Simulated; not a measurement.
# AlGaAs2: a line through an energy map, part 2 of 2

One line of a two-coordinate grid on AlGaAs2 (R3m, No. 160; 8 atoms in the cell): shift of As5 along [0 0 1] is varied, at shift of As5 along [1 2 0] = −0.52 Å.

DFT PBE, scalar-relativistic, plane waves, PAW. The steps go on from the part before.

### 5 Grid point (−0.52 Å, 0.00 Å)

The input, input.yaml:

```yaml
crystal:
  lattice:
    - [2.028655882, -3.5137350587, 0.0]
    - [-2.028655882, -1.1712450196, -6.6234030866]
    - [6.0859676461, 3.5137350587, 0.0]
  atoms:
    - { symbol: Al, position: [0.0, 0.0008108491, 0.000270283] }
    - { symbol: Al, position: [0.5, 0.0008108491, 0.500270283] }
    - { symbol: Ga, position: [0.0, 0.4995123827, 0.4998374609] }
    - { symbol: Ga, position: [0.5, 0.4995123827, 0.9998374609] }
    - { symbol: As, position: [0.0, 0.6261010145, 0.8013716706] }
    - { symbol: As, position: [0.5, 0.6261010145, 0.3753670048] }
    - { symbol: As, position: [0.0, 0.1235727537, 0.3745242512] }
    - { symbol: As, position: [0.5, 0.1235727537, 0.8745242512] }
basis:
  ecutwfc: 420
kpoints:
  mp_grid: { grid: [8, 4, 4] }
hamiltonian:
  xc: pbe
  pseudopotentials: { kind: paw, paw: { folder: soft_1 } }
scf:
  occupations: { method: gaussian, width: 0.05 }
output:
  forces: true
  stress: true
  eigenvalues: true
```

The run is started by

```bash
$ dft run input.yaml --threads 2 --pin off --max-ram 4096MiB --backend cpu --events-out ev --progress --plain --runs-dir out
```

The program printed, cut to the lines that bear on the results:

```text
Warning: RAYON_NUM_THREADS=2 ignored (pool sized by the plan → 2); use --threads N
[...]
Pseudopotentials: kind: paw
Pseudopotential: Al, paw, valence charge 3, recommended cutoff 420 eV (normal), <dir>
Pseudopotential: Ga, paw, valence charge 13, recommended cutoff 420 eV (normal), <dir>
Pseudopotential: As, paw, valence charge 15, recommended cutoff 420 eV (normal), <dir>
Functional definition: PBE
[...]
Crystal: 8 atoms, lattice volume = 188.851 Å³
Basis set: ecut = 420 eV, 3699 PW (Γ), exchange–correlation on 60×96×96 points (8 copies of the dense FFT grid, shifted against one another)
Bands: 56, of which v1, the nominal top of the filled ones, is band 46 counted from 1 (45 counted from 0)
Symmetry: 2 space group operations
Space group: Pm (ITA 6), of the structure as read, at distance tolerance 5.7e-5 Å
k-points: 50 of 128 (time reversal used)
[...]
SCF converged after 13 iterations
Free energy (F): -28067.056699 eV
[...]
E sigma→0 (E₀):  -28067.056451 eV
Entropy (-TS):   -0.000496 eV (-0.062 meV/atom)
Fermi energy:    7.086720 eV
[...]
--- Forces (eV/Å), atoms counted from 1 ---
  atom   1  Al    -0.36858732    -0.21280399     0.28108464
  atom   2  Al     0.04873787     0.02813882    -0.00565491
  atom   3  Ga    -5.68000279    -3.27935114     2.97918625
  atom   4  Ga    -1.08986396    -0.62923325    -0.34692022
  atom   5  As     7.76779998     4.48474141    -2.94239606
  atom   6  As    -0.60072318    -0.34682769    -0.01425060
  atom   7  As    -0.10711490    -0.06184282     0.23891717
  atom   8  As     0.02972438     0.01716138    -0.18994088
[...]
--- Stress (GPa, compression-positive) ---
        6.158286       3.854510      -4.035780
        3.854510       1.707481      -2.330059
       -4.035779      -2.330058       1.486231
  P = ⅓ Tr σ = 3.1173 GPa (31.173 kbar)
--- Band table (eV; the first three rows and the last of 50) ---
[...]
```

It took 66 s on 2 threads of Arm Neoverse N1, shared host; peak memory 0.65 GiB.

On the map this point reads 1.9 eV.

### 6 Grid point (−0.52 Å, 0.52 Å)

input.yaml, as its differences from that of step 5:

```diff
@@ -10,3 +10,3 @@
     - { symbol: Ga, position: [0.5, 0.4995123827, 0.9998374609] }
-    - { symbol: As, position: [0.0, 0.6261010145, 0.8013716706] }
+    - { symbol: As, position: [0.0, 0.7046105047, 0.8275415007] }
     - { symbol: As, position: [0.5, 0.6261010145, 0.3753670048] }
```

The run is started by

```bash
$ dft run input.yaml --threads 2 --pin off --max-ram 4096MiB --backend cpu --events-out ev --progress --plain --runs-dir out
```

The program printed, cut to the lines that bear on the results:

```text
Warning: RAYON_NUM_THREADS=2 ignored (pool sized by the plan → 2); use --threads N
[...]
[... 5 set-up lines as earlier in the session ...]
[...]
Crystal: 8 atoms, lattice volume = 188.851 Å³
Basis set: ecut = 420 eV, 3699 PW (Γ), exchange–correlation on 60×96×96 points (8 copies of the dense FFT grid, shifted against one another)
Bands: 56, of which v1, the nominal top of the filled ones, is band 46 counted from 1 (45 counted from 0)
[... 2 set-up lines as earlier in the session ...]
k-points: 50 of 128 (time reversal used)
[...]
SCF converged after 10 iterations
Free energy (F): -28066.480544 eV
[...]
E sigma→0 (E₀):  -28066.479993 eV
Entropy (-TS):   -0.001102 eV (-0.138 meV/atom)
Fermi energy:    7.162417 eV
[...]
--- Forces (eV/Å), atoms counted from 1 ---
  atom   1  Al     1.11151961     0.64173615    -6.00269264
  atom   2  Al     0.08449067     0.04878071     0.05414939
  atom   3  Ga    -1.24336879    -0.71785931     0.65872122
  atom   4  Ga    -0.84553777    -0.48817146    -0.92482669
  atom   5  As     1.41181763     0.81511329     6.95930504
  atom   6  As    -0.46985424    -0.27127047     0.04073928
  atom   7  As     0.14643073     0.08454182    -0.05253140
  atom   8  As    -0.19549670    -0.11287007    -0.73287707
[...]
--- Stress (GPa, compression-positive) ---
        1.352840       0.671872      -4.220220
        0.671872       0.577028      -2.436545
       -4.220212      -2.436540       9.708176
  P = ⅓ Tr σ = 3.8793 GPa (38.793 kbar)
--- Band table (eV; the first three rows and the last of 50) ---
[...]
```

It took 59 s on 2 threads of Arm Neoverse N1, shared host; peak memory 0.65 GiB.

Energy on the map's scale: 2.5 eV.

### 7 Grid point (−0.52 Å, 1.04 Å)

input.yaml, as its differences from that of step 6:

```diff
@@ -10,3 +10,3 @@
     - { symbol: Ga, position: [0.5, 0.4995123827, 0.9998374609] }
-    - { symbol: As, position: [0.0, 0.7046105047, 0.8275415007] }
+    - { symbol: As, position: [0.0, 0.783119995, 0.8537113308] }
     - { symbol: As, position: [0.5, 0.6261010145, 0.3753670048] }
```

The run is started by

```bash
$ dft run input.yaml --threads 2 --pin off --max-ram 4096MiB --backend cpu --events-out ev --progress --plain --runs-dir out
```

The program printed, cut to the lines that bear on the results:

```text
Warning: RAYON_NUM_THREADS=2 ignored (pool sized by the plan → 2); use --threads N
[...]
[... 5 set-up lines as earlier in the session ...]
[...]
Crystal: 8 atoms, lattice volume = 188.851 Å³
Basis set: ecut = 420 eV, 3699 PW (Γ), exchange–correlation on 60×96×96 points (8 copies of the dense FFT grid, shifted against one another)
Bands: 56, of which v1, the nominal top of the filled ones, is band 46 counted from 1 (45 counted from 0)
[... 2 set-up lines as earlier in the session ...]
k-points: 50 of 128 (time reversal used)
[...]
SCF converged after 13 iterations
Free energy (F): -28055.692275 eV
[...]
E sigma→0 (E₀):  -28055.691513 eV
Entropy (-TS):   -0.001524 eV (-0.191 meV/atom)
Fermi energy:    7.012468 eV
[...]
--- Forces (eV/Å), atoms counted from 1 ---
  atom   1  Al    12.22050573     7.05551227   -38.82741896
  atom   2  Al     0.02189772     0.01264265     0.02909640
  atom   3  Ga     0.21602022     0.12471933    -0.49261840
  atom   4  Ga    -0.55457279    -0.32018275    -0.62644066
  atom   5  As   -11.69700056    -6.75326642    41.74053603
  atom   6  As    -0.17739175    -0.10241718    -0.12078823
  atom   7  As     0.36007933     0.20789190    -0.33461169
  atom   8  As    -0.38955308    -0.22490857    -1.36765440
[...]
--- Stress (GPa, compression-positive) ---
        4.818889       1.965458     -15.215271
        1.965458       2.549374      -8.784541
      -15.215271      -8.784541      47.512248
  P = ⅓ Tr σ = 18.2935 GPa (182.935 kbar)
--- Band table (eV; the first three rows and the last of 50) ---
[...]
```

Run time: 67 s. Hardware: 2 threads of Arm Neoverse N1, shared host; peak memory 0.65 GiB.

On the map this point reads 13.3 eV.

### 8 What came out

What follows sums up all 2 parts.

```
shift of As5 along [0 0 1] (Å)  step  energy (eV)  slope (eV per Å)  pressure (GPa)  band gap on the k-mesh (eV)  largest force on an atom (eV/Å)
                         −1.04     3          5.4               0.0             8.4                         0.00                             17.1
                         −0.52     4          4.2              −4.4             6.5                         0.22                             16.8
                          0.00     5          1.9              −2.9             3.1                         0.00                              9.4
                          0.52     6          2.5               7.0             3.9                         0.00                              7.1
                          1.04     7         13.3              41.7            18.3                         0.00                             43.9
```

Energies count from the relaxed crystal. Slopes come from the forces (and the stress, where the cell changes), not from differences of energies.

**Reading.** Of the points computed the energy is lowest at 0.00 Å, 1.9 eV from the zero. The highest point computed, at 1.04 Å, lies 11.4 eV above the lowest. The gap on the mesh reads zero on part of the line; semilocal functionals close small gaps early. This is one cut through a surface in two coordinates; the map's lowest point lies off it. A rigid map gives upper bounds: relaxing the other coordinates can only lower a point. The host is rigid and the atom is kept to this plane, so wells and barriers of the map are not those of diffusion. The gap on the mesh closes on part of the grid. Where forces pass 15 eV/Å atoms stand far too close, the PAW spheres overlap strongly and those numbers are rough.
